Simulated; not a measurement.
# NiO2: further runs on a relaxed guess, part 2 of 3

This session takes a relaxed cell of NiO2 and sets out to see whether it has a gap, which orbitals make up the states near it and how charge is shared, tighten the relaxation, test it by its phonons and get the carriers' masses.

DFT PBE, scalar-relativistic, plane waves, PAW. Earlier steps stand in the parts before.

### 4 A stricter relaxation, on the response runs' mesh and smearing

Contents of input.yaml:

```yaml
crystal:
  lattice:
    - [2.8211107708, 2.9e-09, 0.0]
    - [-1.4105553879, 2.443153593, 0.0]
    - [0.0, 0.0, 5.3510445124]
  atoms:
    - { symbol: Ni, position: [0.0, 0.0, 0.5] }
    - { symbol: O, position: [0.6666666667, 0.3333333333, 0.6760401877] }
    - { symbol: O, position: [0.3333333333, 0.6666666667, 0.3239598123] }
basis:
  ecutwfc: 420
kpoints:
  mp_grid: { grid: [12, 12, 6] }
hamiltonian:
  xc: pbe
scf:
  occupations: { method: fixed }
output:
  forces: true
  stress: true
  eigenvalues: true
  write_density: true
  write_potential: true
  elf: true
  volumetric_format: npy
relax:
  adjacent_minimum: "off"
  f_tol: 0.001
  max_steps: 60
  cell: { stress_tol: 0.01 }
```

Run with:

```
> dft run input.yaml --threads 1 --pin off --max-ram 2560MiB --backend cpu --events-out ev --progress --plain --runs-dir out
```

The log of the run:

```text
Warning: RAYON_NUM_THREADS=1 ignored (pool sized by the plan → 1); use --threads N
Engine: dft, aarch64-unknown-linux-gnu
Pseudopotentials: kind: paw
Pseudopotential: Ni, paw, valence charge 18, recommended cutoff 420 eV (normal), Ni.paw
Pseudopotential: O, paw, valence charge 6, recommended cutoff 420 eV (normal), O.paw
Functional definition: PBE
  parameter kappa = 0.804
  parameter beta = 0.06672455060314922
  exchange = pbe_x(kappa = kappa, mu = beta*pi^2/3)
  correlation = pbe_c(beta = beta)
Crystal: 3 atoms, lattice volume = 36.882 Å³
Basis set: ecut = 420 eV, 725 PW (Γ), exchange–correlation on 40×40×72 points (8 copies of the dense FFT grid, shifted against one another)
Bands: 19, of which v1, the nominal top of the filled ones, is band 15 counted from 1 (14 counted from 0)
Symmetry: 12 space group operations
Space group: P-3m1 (ITA 164), of the structure as read, at distance tolerance 3.3e-5 Å
k-points: 100 of 864
Non-local potential: Ni, projectors of the file, l = 0: 3, l = 1: 2, l = 2: 3, l = 3: 1
Non-local potential: O, projectors of the file, l = 0: 2, l = 1: 2, l = 2: 1
PAW form: soft (Blöchl's): semilocal exchange-correlation on the pseudo side does not see the compensation charge
PAW one-centre angular grid: Ni, 590 points (default); XC on 64 Gauss nodes
PAW one-centre angular grid: O, 110 points (default); XC on 64 Gauss nodes
Initial density: superposition of atomic densities (neutral atoms: chi_scale 0, normalization atom), corrected by the library's trained network
Initial wavefunctions: pseudopotential atomic-orbital guess
Functional: x = pbe(κ = 0.804, μ = 0.2195149727645171), c = pbe(β = 0.06672455060314922)
SCF iter   1: F=—  HF=-6971.770269 eV  |F-HF|=—  |Δ(HF+E_count)|=         —  Δρ=1.08e-2  dr2=2.59e-2  ethr=1.77e-3  ⟨swp⟩=4.3  Hψ=7555  notcnv=0  defer=200
preconditioner: auto → none  [insulator: Δε(μ)=1.193 eV  Ē_g=12.363 eV  n_scr=10 (ndim 8)  ℏωp=28.7 eV  f_vac=0.301  ε∞_Penn≈6.4]
SCF iter   2: F=—  HF=-6971.790793 eV  |F-HF|=—  |Δ(HF+E_count)|=   2.05e-2  Δρ=2.92e-2  dr2=2.43e-1  ethr=8.64e-5  ⟨swp⟩=3.0  Hψ=4098  notcnv=0  defer=200
SCF iter   3: F=—  HF=-6971.767106 eV  |F-HF|=—  |Δ(HF+E_count)|=   2.37e-2  Δρ=7.74e-3  dr2=1.50e-2  ethr=8.64e-5  ⟨swp⟩=3.5  Hψ=3924  notcnv=0  defer=200
SCF iter   4: F=—  HF=-6971.765661 eV  |F-HF|=—  |Δ(HF+E_count)|=   1.45e-3  Δρ=1.47e-3  dr2=3.44e-4  ethr=4.99e-5  ⟨swp⟩=2.0  Hψ=2748  notcnv=0  defer=200
SCF iter   5: F=—  HF=-6971.765674 eV  |F-HF|=—  |Δ(HF+E_count)|=   1.31e-5  Δρ=1.49e-4  dr2=2.11e-6  ethr=1.15e-6  ⟨swp⟩=2.2  Hψ=2502  notcnv=0  defer=200
SCF iter   6: F=—  HF=-6971.765658 eV  |F-HF|=—  |Δ(HF+E_count)|=   1.61e-5  Δρ=3.00e-5  dr2=1.46e-7  ethr=7.05e-9  ⟨swp⟩=2.4  Hψ=3665  notcnv=0  defer=116
SCF iter   7: F=-6971.765658 eV  HF=-6971.765658 eV  |F-HF|=3.37e-9  |Δ(HF+E_count)|=   4.09e-8  Δρ=7.16e-6  dr2=6.58e-9  ethr=3.33e-10  ⟨swp⟩=12.1  Hψ=14668  notcnv=0
SCF 1 converged in 7 iterations: F = -6971.765658 eV  dr2 = 6.58e-9
relax step   1: F+E_penalty+E_count = -6971.76565793 eV  Δ(F+E_penalty+E_count) = +0.000e0 eV  max|allowed force component| = 2.486e-4 eV/Å  Δτ_max = 0.0000 Å  P = +0.017 GPa  Ω = 36.882 Å³  (7 SCF iters, dr2 threshold 1.00e-7 eV, accepted)
Crystal: 3 atoms, lattice volume = 36.910 Å³
Initial density: handed on by an earlier stage of this run
Initial wavefunctions: those handed on with the density
iter 1 solved again at ethr=6.81e-8 eV; its pass at ethr=3.10e-3 eV (dr2=2.04e-5 eV) is discarded
SCF iter   1: F=—  HF=-6971.765547 eV  |F-HF|=—  |Δ(HF+E_count)|=         —  Δρ=2.69e-4  dr2=2.18e-5  ethr=6.81e-8  ⟨swp⟩=2.0  Hψ=9219  notcnv=0  defer=7
preconditioner: auto → none  [insulator: Δε(μ)=1.153 eV  Ē_g=12.389 eV  n_scr=10 (ndim 8)  ℏωp=28.7 eV  f_vac=0.300  ε∞_Penn≈6.4]
SCF iter   2: F=—  HF=-6971.765555 eV  |F-HF|=—  |Δ(HF+E_count)|=   8.38e-6  Δρ=9.67e-4  dr2=2.59e-4  ethr=6.81e-8  ⟨swp⟩=2.1  Hψ=3460  notcnv=0  defer=29
SCF iter   3: F=—  HF=-6971.765528 eV  |F-HF|=—  |Δ(HF+E_count)|=   2.70e-5  Δρ=6.65e-5  dr2=6.24e-7  ethr=6.81e-8  ⟨swp⟩=2.5  Hψ=3363  notcnv=0
SCF iter   4: F=—  HF=-6971.765527 eV  |F-HF|=—  |Δ(HF+E_count)|=   1.91e-6  Δρ=2.39e-5  dr2=6.35e-8  ethr=2.08e-9  ⟨swp⟩=2.1  Hψ=2414  notcnv=0
SCF iter   5: F=-6971.765527 eV  HF=-6971.765527 eV  |F-HF|=9.06e-10  |Δ(HF+E_count)|=   7.81e-9  Δρ=3.92e-6  dr2=2.49e-9  ethr=1.29e-11  ⟨swp⟩=8.2  Hψ=14541  notcnv=0
SCF 2 converged in 5 iterations: F = -6971.765527 eV  dr2 = 2.49e-9
relax step   2: F+E_penalty+E_count = -6971.76552651 eV  Δ(F+E_penalty+E_count) = +1.314e-4 eV  max|allowed force component| = 2.481e-4 eV/Å  Δτ_max = 0.0007 Å  P = +0.008 GPa  Ω = 36.910 Å³  energy of the carried Pulay correction = -1.368e-4 eV  (5 SCF iters, dr2 threshold 3.86e-9 eV, accepted)
Crystal: 3 atoms, lattice volume = 36.958 Å³
iter 1 solved again at ethr=1.90e-7 eV; its pass at ethr=3.10e-3 eV (dr2=5.71e-5 eV) is discarded
SCF iter   1: F=—  HF=-6971.765328 eV  |F-HF|=—  |Δ(HF+E_count)|=         —  Δρ=4.54e-4  dr2=6.16e-5  ethr=1.90e-7  ⟨swp⟩=2.0  Hψ=9288  notcnv=0  defer=145
preconditioner: auto → none  [insulator: Δε(μ)=1.154 eV  Ē_g=12.387 eV  n_scr=10 (ndim 8)  ℏωp=28.6 eV  f_vac=0.301  ε∞_Penn≈6.3]
SCF iter   2: F=—  HF=-6971.765378 eV  |F-HF|=—  |Δ(HF+E_count)|=   5.03e-5  Δρ=1.62e-3  dr2=7.25e-4  ethr=1.90e-7  ⟨swp⟩=2.1  Hψ=3496  notcnv=0  defer=168
SCF iter   3: F=—  HF=-6971.765302 eV  |F-HF|=—  |Δ(HF+E_count)|=   7.60e-5  Δρ=1.18e-4  dr2=2.02e-6  ethr=1.90e-7  ⟨swp⟩=2.4  Hψ=3381  notcnv=0
SCF iter   4: F=—  HF=-6971.765300 eV  |F-HF|=—  |Δ(HF+E_count)|=   2.78e-6  Δρ=4.08e-5  dr2=1.84e-7  ethr=6.72e-9  ⟨swp⟩=2.2  Hψ=2450  notcnv=0
SCF iter   5: F=—  HF=-6971.765300 eV  |F-HF|=—  |Δ(HF+E_count)|=   2.57e-8  Δρ=6.42e-6  dr2=6.65e-9  ethr=6.14e-10  ⟨swp⟩=2.2  Hψ=2824  notcnv=0
SCF iter   6: F=-6971.765300 eV  HF=-6971.765300 eV  |F-HF|=6.91e-11  |Δ(HF+E_count)|=  9.50e-10  Δρ=1.36e-6  dr2=2.13e-10  ethr=5.48e-12  ⟨swp⟩=9.9  Hψ=13113  notcnv=0
SCF 3 converged in 6 iterations: F = -6971.765300 eV  dr2 = 2.13e-10
relax step   3: F+E_penalty+E_count = -6971.76529967 eV  Δ(F+E_penalty+E_count) = +2.268e-4 eV  max|allowed force component| = 1.012e-4 eV/Å  Δτ_max = 0.0012 Å  P = -0.004 GPa  Ω = 36.958 Å³  energy of the carried Pulay correction = -3.674e-4 eV  (6 SCF iters, dr2 threshold 1.65e-9 eV, accepted)
[... from here on, the SCF cycles and remarks between the steps are left out ...]
relax step   4: F+E_penalty+E_count = -6971.76568841 eV  Δ(F+E_penalty+E_count) = -3.887e-4 eV  max|allowed force component| = 1.007e-4 eV/Å  Δτ_max = 0.0000 Å  P = +0.013 GPa  Ω = 36.958 Å³  stress off target by 3.19e-2 GPa  SCF on the basis re-selected at this cell (its energy is not comparable with the rows above)  (7 SCF iters)
relax step   5: F+E_penalty+E_count = -6971.76537330 eV  Δ(F+E_penalty+E_count) = +3.151e-4 eV  max|allowed force component| = 1.489e-4 eV/Å  Δτ_max = 0.0017 Å  P = +0.007 GPa  Ω = 37.026 Å³  energy of the carried Pulay correction = -3.238e-4 eV  (6 SCF iters, dr2 threshold 2.54e-9 eV, accepted)
relax step   6: F+E_penalty+E_count = -6971.76526373 eV  Δ(F+E_penalty+E_count) = +1.096e-4 eV  max|allowed force component| = 2.866e-5 eV/Å  Δτ_max = 0.0006 Å  P = +0.002 GPa  Ω = 37.048 Å³  energy of the carried Pulay correction = -4.340e-4 eV  (8 SCF iters, accepted)
relax step   7: F+E_penalty+E_count = -6971.76573692 eV  Δ(F+E_penalty+E_count) = -4.732e-4 eV  max|allowed force component| = 1.076e-4 eV/Å  Δτ_max = 0.0000 Å  P = +0.012 GPa  Ω = 37.048 Å³  stress off target by 2.62e-2 GPa  SCF on the basis re-selected at this cell (its energy is not comparable with the rows above)  (7 SCF iters)
relax step   8: F+E_penalty+E_count = -6971.76540697 eV  Δ(F+E_penalty+E_count) = +3.300e-4 eV  max|allowed force component| = 3.291e-4 eV/Å  Δτ_max = 0.0018 Å  P = +0.004 GPa  Ω = 37.119 Å³  energy of the carried Pulay correction = -3.364e-4 eV  (6 SCF iters, dr2 threshold 1.71e-9 eV, accepted)
relax step   9: F+E_penalty+E_count = -6971.76533900 eV  Δ(F+E_penalty+E_count) = +6.797e-5 eV  max|allowed force component| = 1.902e-4 eV/Å  Δτ_max = 0.0003 Å  P = +0.002 GPa  Ω = 37.133 Å³  energy of the carried Pulay correction = -4.046e-4 eV  (7 SCF iters, accepted)
relax step  10: F+E_penalty+E_count = -6971.76577777 eV  Δ(F+E_penalty+E_count) = -4.388e-4 eV  max|allowed force component| = 2.407e-4 eV/Å  Δτ_max = 0.0000 Å  P = +0.006 GPa  Ω = 37.133 Å³  stress off target by 2.10e-2 GPa  SCF on the basis re-selected at this cell (its energy is not comparable with the rows above)  (9 SCF iters)
relax step  11: F+E_penalty+E_count = -6971.76547960 eV  Δ(F+E_penalty+E_count) = +2.982e-4 eV  max|allowed force component| = 1.247e-4 eV/Å  Δτ_max = 0.0016 Å  P = -0.001 GPa  Ω = 37.196 Å³  energy of the carried Pulay correction = -3.022e-4 eV  (6 SCF iters, dr2 threshold 1.10e-9 eV, accepted)
relax step  12: F+E_penalty+E_count = -6971.76574902 eV  Δ(F+E_penalty+E_count) = -2.694e-4 eV  max|allowed force component| = 1.178e-4 eV/Å  Δτ_max = 0.0000 Å  P = +0.001 GPa  Ω = 37.196 Å³  stress off target by 1.44e-2 GPa  SCF on the basis re-selected at this cell (its energy is not comparable with the rows above)  (7 SCF iters)
relax step  13: F+E_penalty+E_count = -6971.76549618 eV  Δ(F+E_penalty+E_count) = +2.528e-4 eV  max|allowed force component| = 1.633e-4 eV/Å  Δτ_max = 0.0013 Å  P = -0.002 GPa  Ω = 37.250 Å³  energy of the carried Pulay correction = -2.555e-4 eV  (6 SCF iters, dr2 threshold 5.22e-10 eV, accepted)
iter 1 solved again at ethr=7.97e-8 eV; its pass at ethr=3.10e-3 eV (dr2=2.39e-5 eV) is discarded
SCF iter   1: F=—  HF=-6971.765776 eV  |F-HF|=—  |Δ(HF+E_count)|=         —  Δρ=1.62e-5  dr2=1.43e-8  ethr=7.97e-8  ⟨swp⟩=3.9  Hψ=13565  notcnv=0  defer=200
preconditioner: auto → none  [insulator: Δε(μ)=1.162 eV  Ē_g=12.376 eV  n_scr=10 (ndim 8)  ℏωp=28.5 eV  f_vac=0.306  ε∞_Penn≈6.3]
SCF iter   2: F=—  HF=-6971.765758 eV  |F-HF|=—  |Δ(HF+E_count)|=   1.75e-5  Δρ=1.31e-5  dr2=4.19e-8  ethr=4.76e-11  ⟨swp⟩=3.0  Hψ=4317  notcnv=0  defer=200
SCF iter   3: F=—  HF=-6971.765758 eV  |F-HF|=—  |Δ(HF+E_count)|=   1.07e-8  Δρ=2.07e-5  dr2=1.09e-7  ethr=4.76e-11  ⟨swp⟩=2.0  Hψ=3275  notcnv=0  defer=200  recentre
SCF iter   4: F=—  HF=-6971.765758 eV  |F-HF|=—  |Δ(HF+E_count)|=   8.24e-9  Δρ=1.60e-6  dr2=2.63e-10  ethr=4.76e-11  ⟨swp⟩=2.1  Hψ=2875  notcnv=0  defer=200
SCF iter   5: F=—  HF=-6971.765758 eV  |F-HF|=—  |Δ(HF+E_count)|=  3.13e-10  Δρ=5.28e-7  dr2=3.12e-11  ethr=1.00e-12  ⟨swp⟩=2.0  Hψ=2900  notcnv=0  defer=200
SCF iter   6: F=—  HF=-6971.765758 eV  |F-HF|=—  |Δ(HF+E_count)|=  5.18e-11  Δρ=1.90e-7  dr2=6.37e-12  ethr=1.00e-12  ⟨swp⟩=1.0  Hψ=1900  notcnv=0  defer=200
SCF iter   7: F=-6971.765758 eV  HF=-6971.765758 eV  |F-HF|=4.55e-12  |Δ(HF+E_count)|=  6.37e-12  Δρ=1.88e-8  dr2=3.51e-14  ethr=1.00e-12  ⟨swp⟩=9.6  Hψ=10630  notcnv=0
SCF 14 converged in 7 iterations: F = -6971.765758 eV  dr2 = 3.51e-14
relax step  14: F+E_penalty+E_count = -6971.76575818 eV  Δ(F+E_penalty+E_count) = -2.620e-4 eV  max|allowed force component| = 1.674e-4 eV/Å  Δτ_max = 0.0000 Å  P = -0.001 GPa  Ω = 37.250 Å³  stress off target by 9.77e-3 GPa  SCF on the basis re-selected at this cell (its energy is not comparable with the rows above)  (7 SCF iters)
basis re-selected at this cell: Δ(F+E_penalty+E_count) = -2.620e-4 eV, ΔP = +0.001 GPa vs the last step (what re-selecting the basis moved, of the pressure what is left beyond the Pulay correction that the steps carried, after the strain that the cell walked since its last selection, with what the two solves' SCF thresholds leave and, on support functions, any second-order correction that the steps lacked; it is no measure of the basis error at this ecutwfc). This SCF's stress stands 9.77e-3 GPa from its target on what of the cell is left free (relax.cell.stress_tol is 1.00e-2 GPa) and its largest allowed force component is 1.67e-4 eV/Å (relax.f_tol is 1.00e-3 eV/Å): within both
SCF converged after 7 iterations
Free energy (F): -6971.765758 eV
Harris-Foulkes:  -6971.765758 eV  (|F-HF|=4.55e-12)
Internal energy: -6971.765758 eV  (E = F + TS)
E sigma→0 (E₀):  -6971.765758 eV
Fermi energy:    4.762900 eV
--- Per-component energies (eV) ---
  E_band       = -574.473043
  E_kinetic    = 622.814186
  E_local      = -7298.091983  (includes V_loc(G=0)·N_el)
  E_nonlocal   = 722.069226
  E_hartree    = 3124.903721
  E_xc         = -230.763001
  E_vxc        = -295.515209  (∫ρ·V_xc dr)
  E_paw        = -1934.158270  (= ΣΔE_a)
  E_vpaw       = -575.561479  (= ΣTr[D̂ρ^β])
  E_aug_tail   = 0.004781  (compensation charges beyond the density's cutoff)
  E_ewald      = -1978.544418
  E_smearing   = -0.000000  (= −TS)
  E_closure    = 0.000000  (closes the sum)
  Σ components = -6971.765758   (vs F -6971.765758, Δ=0.00e0)
--- Forces (eV/Å), atoms counted from 1 ---
  atom   1  Ni     0.00000000    -0.00000000     0.00000000
  atom   2  O      0.00000000     0.00000000    -0.00016743
  atom   3  O     -0.00000000    -0.00000000     0.00016743
  max |Σ_I F_I| component: 9.25e-18 eV/Å
--- Stress (GPa, compression-positive) ---
       -0.005694      -0.000000       0.000000
        0.000000      -0.005694       0.000000
        0.000000       0.000000       0.009775
  P = ⅓ Tr σ = -0.0005 GPa (-0.005 kbar)
--- Band table (eV; the first three rows and the last of 100) ---
  k-point 0: bands = ["-99.3082", "-59.7441", "-59.7441", "-59.4560", "-14.5840", "-12.2848", "-0.5420", "-0.5350", "-0.5350", "2.7865", "2.7865", "3.7525", "3.7955", "3.7955", "4.5592", "7.0899", "7.0899", "11.9782", "15.7229"]
  k-point 1: bands = ["-99.3082", "-59.7441", "-59.7441", "-59.4560", "-14.5802", "-12.2921", "-0.5348", "-0.5348", "-0.4957", "2.7864", "2.7864", "3.6258", "3.7945", "3.7945", "4.6004", "7.0909", "7.0909", "12.2185", "15.4644"]
  k-point 2: bands = ["-99.3082", "-59.7441", "-59.7441", "-59.4560", "-14.5727", "-12.3066", "-0.5345", "-0.5345", "-0.3981", "2.7863", "2.7863", "3.3960", "3.7925", "3.7925", "4.6579", "7.0931", "7.0931", "12.8675", "14.7549"]
  k-point 99: bands = ["-99.3036", "-59.7761", "-59.7761", "-59.4486", "-12.6170", "-12.6170", "-0.6133", "-0.6133", "-0.0924", "1.5462", "1.5462", "2.0983", "3.0893", "4.0732", "4.0732", "6.3836", "6.3836", "18.4437", "19.3691"]
--- Relaxed structure (9 steps of the walk, 9 accepted, 5 SCFs on fresh bases) ---
  F+E_penalty+E_count = -6971.76575818 eV   max|allowed force component| = 1.674e-4 eV/Å   (the final SCF, on the basis selected at the relaxed cell)
  cell:  # Å, volume = 37.2496 Å³
    - [2.821086826809535, 2.893351149715993e-9, 9.029412824116908e-19]
    - [-1.4105434159104828, 2.4431328568520128, -9.029412813423512e-19]
    - [1.712686735697572e-18, -9.888201432083398e-19, 5.40452892961875]
  atoms:
    - { symbol: Ni, position: [2.407412430484045e-35, -4.81482486096809e-35, 0.5] }
    - { symbol: O, position: [0.6666666666666666, 0.3333333333333333, 0.6743129595332431] }
    - { symbol: O, position: [0.3333333333333333, 0.6666666666666666, 0.3256870404667569] }
```

Wall time 55 s (1 thread of Arm Neoverse V2, shared host); peak memory 0.35 GiB.

Relaxation path:

| step | E - E(step 1) (eV/cell) | largest force component (eV/Å) | pressure (GPa) | volume (Å³) |
| --- | --- | --- | --- | --- |
| 1 | 0.0000 | 0.0002 | 0.02 | 36.88 |
| 2 | 0.0001 | 0.0002 | 0.01 | 36.91 |
| 3 | 0.0004 | 0.0001 | 0.00 | 36.96 |
| 4 | 0.0000 | 0.0001 | 0.01 | 36.96 |
| 5 | 0.0003 | 0.0001 | 0.01 | 37.03 |
| 6 | 0.0004 | 0.0000 | 0.00 | 37.05 |
| 7 | -0.0001 | 0.0001 | 0.01 | 37.05 |
| 8 | 0.0003 | 0.0003 | 0.00 | 37.12 |
| 9 | 0.0003 | 0.0002 | 0.00 | 37.13 |
| 10 | -0.0001 | 0.0002 | 0.01 | 37.13 |
| 11 | 0.0002 | 0.0001 | 0.00 | 37.20 |
| 12 | -0.0001 | 0.0001 | 0.00 | 37.20 |
| 13 | 0.0002 | 0.0002 | 0.00 | 37.25 |
| 14 | -0.0001 | 0.0002 | 0.00 | 37.25 |

Step 1 is the start. Steps 4, 7, 10, 12, 14 each repeat the geometry before them on a plane-wave basis chosen anew, so the energy can jump there without any move.

|  | before | after | change |
| --- | --- | --- | --- |
| a (Å) | 2.821 | 2.821 | 0.0 % |
| b (Å) | 2.821 | 2.821 | 0.0 % |
| c (Å) | 5.351 | 5.405 | +1.0 % |
| volume (Å³/atom) | 12.29 | 12.42 | +1.0 % |
| shortest distance (Å) | 1.882 | 1.882 | 0.0 % |
| space group (0.01 Å) | P-3m1 | P-3m1 | same |

Forces and stress were held to the start's 12 operations: a distortion of lower symmetry was not tested.

Density in a lattice plane of the grid's cell (edges 2.82 and 5.40 Å, at 0.333 of the third edge), which holds O.

Ten even steps from '0' (0.01 e/Å³) to '9' (7.35 e/Å³):
```
000000000000
000000000000
000000000000
000000011100
000000246420
000001489841
000001479741
000001245421
000000111110
011100000000
001000000000
001000000000
001000000000
000000000000
000000000000
000000000000
000000000000
000000000000
000000000000
000000000000
```
Columns run along the first of these edges and rows up along the second, over one cell in 12 and 20 even steps from the bottom left corner. Atoms in the plane (fractional): O at (0.67, 0.67).

ELF in the same plane.

Values, 12 rows by 6 columns:
```
0.04 0.00 0.04 0.28 0.45 0.28
0.23 0.02 0.23 0.72 0.84 0.72
0.43 0.04 0.43 0.84 0.84 0.84
0.44 0.09 0.44 0.76 0.30 0.77
0.19 0.16 0.19 0.73 0.70 0.73
0.12 0.18 0.12 0.22 0.40 0.22
0.19 0.28 0.19 0.08 0.05 0.08
0.44 0.65 0.44 0.09 0.02 0.09
0.43 0.63 0.43 0.07 0.01 0.07
0.23 0.40 0.23 0.03 0.00 0.03
0.04 0.09 0.04 0.01 0.00 0.01
0.00 0.00 0.00 0.01 0.01 0.01
```
Columns run along the first of these edges and rows up along the second, over one cell in 6 and 12 even steps from the bottom left corner. Atoms in the plane (fractional): O at (0.67, 0.67).

Both are smooth fields of the valence electrons: close to the nuclei they are not physical.

Outside the cores ELF peaks at 0.89 beside O, off the lines to its neighbours, 0.6 Å from O; 0.83 on the O–Ni line, 0.7 Å from O.

(Part 2 of 3 ends here.)
